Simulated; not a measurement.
# C8H16HfN2O: single points with varied inputs, part 2 of 2

Gaussian basis; the settings change from run to run. The steps go on from the part before.

### 8 wB97X-V/def2-TZVPD

This run has atoms shaken by 0.03 Å, high accuracy.

in.yaml

```yaml
crystal:
  periodic: [false, false, false]
  atoms:
    - {symbol: C, position_ang: [-1.387555, -1.599874, -2.680432]}
    - {symbol: O, position_ang: [-1.040016, -0.877093, -1.538208]}
    - {symbol: Hf, position_ang: [-0.323692, -0.351256, 0.181647]}
    - {symbol: N, position_ang: [-1.381419, -1.065684, 1.731266]}
    - {symbol: N, position_ang: [-0.636271, 1.605319, 0.254596]}
    - {symbol: C, position_ang: [-0.468139, 2.386249, 1.409269]}
    - {symbol: C, position_ang: [-0.937623, 2.467859, -0.860975]}
    - {symbol: C, position_ang: [2.153054, -0.587815, -0.618602]}
    - {symbol: C, position_ang: [2.126785, 0.006174, 0.635544]}
    - {symbol: C, position_ang: [1.719572, -0.958261, 1.604377]}
    - {symbol: C, position_ang: [1.514630, -2.107113, 0.969061]}
    - {symbol: C, position_ang: [1.693092, -1.979944, -0.398835]}
    - {symbol: H, position_ang: [-1.683341, -0.824025, -3.477900]}
    - {symbol: H, position_ang: [-2.178849, -2.271370, -2.554263]}
    - {symbol: H, position_ang: [-0.478382, -2.080864, -3.067184]}
    - {symbol: H, position_ang: [-1.190020, -1.750977, 2.388671]}
    - {symbol: H, position_ang: [-2.341947, -0.864418, 1.802972]}
    - {symbol: H, position_ang: [-1.408277, 2.997184, 1.699439]}
    - {symbol: H, position_ang: [0.364328, 3.053632, 1.402485]}
    - {symbol: H, position_ang: [-0.338611, 1.731092, 2.326293]}
    - {symbol: H, position_ang: [-1.058693, 1.840731, -1.761298]}
    - {symbol: H, position_ang: [-1.844142, 3.066342, -0.719229]}
    - {symbol: H, position_ang: [-0.160413, 3.237154, -1.052275]}
    - {symbol: H, position_ang: [2.363471, -0.128514, -1.564727]}
    - {symbol: H, position_ang: [2.413040, 1.062829, 0.874059]}
    - {symbol: H, position_ang: [1.664753, -0.684964, 2.731188]}
    - {symbol: H, position_ang: [1.091306, -3.028172, 1.402868]}
    - {symbol: H, position_ang: [1.503524, -2.639902, -1.195868]}
basis:
  gaussian: {orbitals: def2-TZVPD}
hamiltonian: {xc: {name: wB97X-V}}
accuracy: high
output: {forces: true}
```

Run with:

```sh
> dft run in.yaml --threads 11 --pin off --events-out ev --progress --plain --max-ram 174080MiB --backend cuda --devices 0, --max-vram 75GiB
```

Output, cut to the lines that bear on the results:

```text
Functional definition: wB97X-V
  name "wB97X-V"
  cite "Mardirossian & Head-Gordon, Phys. Chem. Chem. Phys. 16, 9904 (2014) doi:10.1039/C3CP54374A"
  cite "Becke, J. Chem. Phys. 107, 8554 (1997) doi:10.1063/1.475007"
  cite "Vydrov & Van Voorhis, J. Chem. Phys. 133, 244103 (2010) doi:10.1063/1.3521275"
[...]
      + integral(e_c_pw_opposite_spin*poly(b97_u_opposite, cos0, cos1)) + vv10(b, c)
10006 factors; integrals over basis functions are off by at most 4.1e-6 eV
1200 factors; integrals over basis functions are off by at most 1.1e-7 eV
[...]
mean field -14894.64350969 eV, -547.3680530291 hartree, gradient 7.5e-8 eV, S^2 0.000000; 0 other end points of the search recorded, 0 dependent functions left out
[...]
reference -14894.64350924 eV, -547.3680530124 hartree; 49, 49 occupied and 548, 548 virtual orbitals, 10006 factors
Total energy: -14894.64350924 eV, -547.3680530124 hartree
[...]
Atom 18 at     0.364328     3.053632     1.402485 Å, force     0.897108     0.786485    -0.293362 eV/Å
Atom 19 at    -0.338611     1.731092     2.326293 Å, force     0.052422     0.497064    -0.841405 eV/Å
Atom 20 at    -1.058693     1.840731    -1.761298 Å, force    -0.012887     0.435402     0.066153 eV/Å
Atom 21 at    -1.844142     3.066342    -0.719229 Å, force    -0.354762    -0.198172     0.179050 eV/Å
Atom 22 at    -0.160413     3.237154    -1.052275 Å, force     0.119607    -0.415743     0.047538 eV/Å
Atom 23 at     2.363471    -0.128514    -1.564727 Å, force     0.151099     0.149861    -0.298484 eV/Å
Atom 24 at     2.413040     1.062829     0.874059 Å, force    -0.278045    -1.114730    -0.273181 eV/Å
Atom 25 at     1.664753    -0.684964     2.731188 Å, force    -0.007505    -0.857359    -2.141571 eV/Å
Atom 26 at     1.091306    -3.028172     1.402868 Å, force     0.411531     0.450148    -0.009381 eV/Å
Atom 27 at     1.503524    -2.639902    -1.195868 Å, force    -0.139113    -1.069832    -0.597781 eV/Å
Dipole moment:    -0.143302    -0.027683    -0.045433 e Å
```

Run time: 20 s. Hardware: 1 × H100 with 11 threads of AMD EPYC 7R13, shared host; peak host memory 2.9 GiB.

Largest force 6.019 eV/Å, dipole 0.73 D.

### 9 LC-wPBE/def2-TZVP

This run has multiplicity 3, restricted open-shell orbitals, atoms shaken by 0.03 Å.

in.yaml

```yaml
crystal:
  periodic: [false, false, false]
  atoms:
    - {symbol: C, position_ang: [-1.372633, -1.491099, -2.706132]}
    - {symbol: O, position_ang: [-1.077831, -0.870298, -1.509931]}
    - {symbol: Hf, position_ang: [-0.231485, -0.400172, 0.117342]}
    - {symbol: N, position_ang: [-1.423226, -1.110500, 1.701899]}
    - {symbol: N, position_ang: [-0.651878, 1.648408, 0.264806]}
    - {symbol: C, position_ang: [-0.465445, 2.421322, 1.460928]}
    - {symbol: C, position_ang: [-1.017861, 2.465549, -0.880065]}
    - {symbol: C, position_ang: [2.158046, -0.619034, -0.591528]}
    - {symbol: C, position_ang: [2.227641, 0.121671, 0.656899]}
    - {symbol: C, position_ang: [1.707333, -0.933217, 1.666753]}
    - {symbol: C, position_ang: [1.453994, -2.119043, 0.972711]}
    - {symbol: C, position_ang: [1.757009, -1.950897, -0.408573]}
    - {symbol: H, position_ang: [-1.727348, -0.791759, -3.457497]}
    - {symbol: H, position_ang: [-2.210973, -2.256720, -2.473021]}
    - {symbol: H, position_ang: [-0.488558, -2.015621, -3.142994]}
    - {symbol: H, position_ang: [-1.174474, -1.782419, 2.474199]}
    - {symbol: H, position_ang: [-2.281255, -0.795042, 1.787659]}
    - {symbol: H, position_ang: [-1.436328, 2.980585, 1.626800]}
    - {symbol: H, position_ang: [0.382025, 3.089819, 1.477290]}
    - {symbol: H, position_ang: [-0.331461, 1.729507, 2.333005]}
    - {symbol: H, position_ang: [-1.070306, 1.906490, -1.813468]}
    - {symbol: H, position_ang: [-1.781322, 3.051046, -0.712430]}
    - {symbol: H, position_ang: [-0.101982, 3.161160, -1.083005]}
    - {symbol: H, position_ang: [2.364851, -0.117659, -1.512778]}
    - {symbol: H, position_ang: [2.494857, 1.057728, 0.851042]}
    - {symbol: H, position_ang: [1.655483, -0.804801, 2.710557]}
    - {symbol: H, position_ang: [1.076884, -2.993517, 1.479832]}
    - {symbol: H, position_ang: [1.564316, -2.694040, -1.164483]}
basis:
  gaussian: {orbitals: def2-TZVP}
magnetization: {spin_polarized: false, initial_magnetization: 2}
hamiltonian: {xc: {name: LC-wPBE}}
```

The command is unchanged.

Output, cut to the lines that bear on the results:

```text
Functional definition: LC-wPBE
  name "LC-wPBE"
  cite "Vydrov & Scuseria, J. Chem. Phys. 125, 234109 (2006) doi:10.1063/1.2409292"
  cite "Heyd & Scuseria, J. Chem. Phys. 120, 7274 (2004) doi:10.1063/1.1668634"
  cite "Ernzerhof & Perdew, J. Chem. Phys. 109, 3313 (1998) doi:10.1063/1.476928"
  cite "Perdew, Burke & Ernzerhof, Phys. Rev. Lett. 77, 3865 (1996) doi:10.1103/PhysRevLett.77.3865"
  parent pbe
[...]
2950 factors; their error is unknown
989 factors; integrals over basis functions are off by at most 1.4e-5 eV
[...]
mean field -14885.55206470 eV, -547.0339485880 hartree, gradient 1.9e-5 eV, S^2 2.000000; 5 other end points of the search recorded, 0 dependent functions left out
reference -14885.55206471 eV, -547.0339485885 hartree; 50, 48 occupied and 427, 429 virtual orbitals, 2950 factors
Total energy: -14885.55206471 eV, -547.0339485885 hartree
```

It took 8 s on 1 × H100 with 11 threads of AMD EPYC 7R13, shared host; peak host memory 1.3 GiB.

### 10 All runs side by side

| level | charge | multiplicity | geometry | functions | energy (eV) | time |
| --- | --- | --- | --- | --- | --- | --- |
| wB97/def2-SVP | 0 | 1 | relaxed | 266 | -14882.305 | 6 s |
| r2SCAN/x2c-TZVPPall | 1 | 2 | shaken | 662 | -423940.387 | 22 s |
| BHLYP/def2-SVP | 0 | 1 | relaxed, point charge | 266 | -14873.893 | 4.8 s |
| wPBEh/def2-mTZVPP | 0 | 1 | relaxed | 340 | -14883.711 | 3.7 s |
| PBE-QIDH/def2-TZVP | 0 | 1 | relaxed | 477 | -14879.135 | 5.5 s |
| wB97X/def2-TZVP | 0 | 3 | relaxed | 477 | -14892.166 | 8.5 s |
| wB97X-V/def2-TZVPD | 0 | 1 | shaken | 597 | -14894.644 | 20 s |
| LC-wPBE/def2-TZVP | 0 | 3 | shaken | 477 | -14885.552 | 8 s |

### 11 Outcome

This closing draws on all 2 parts.

```
                                         quantity                      value
                                             runs                          8
                                         quickest   wPBEh/def2-mTZVPP, 3.7 s
                                          slowest  r2SCAN/x2c-TZVPPall, 22 s
spread of total energies, same state and geometry                     4.6 eV
                  dipole, same state and geometry             0.46 to 0.65 D
```

r2SCAN/x2c-TZVPPall took 6 times as long as wPBEh/def2-mTZVPP. The jobs differ in tasks and options as well as level. The totals spread over 5 eV; they can't be compared across methods or bases. At the PBE0-D4/def2-TZVP geometry and in the same state, runs without warnings or point charges leave forces up to 0.22 eV/Å (wPBEh/def2-mTZVPP), against 6.0 eV/Å where the atoms were moved.
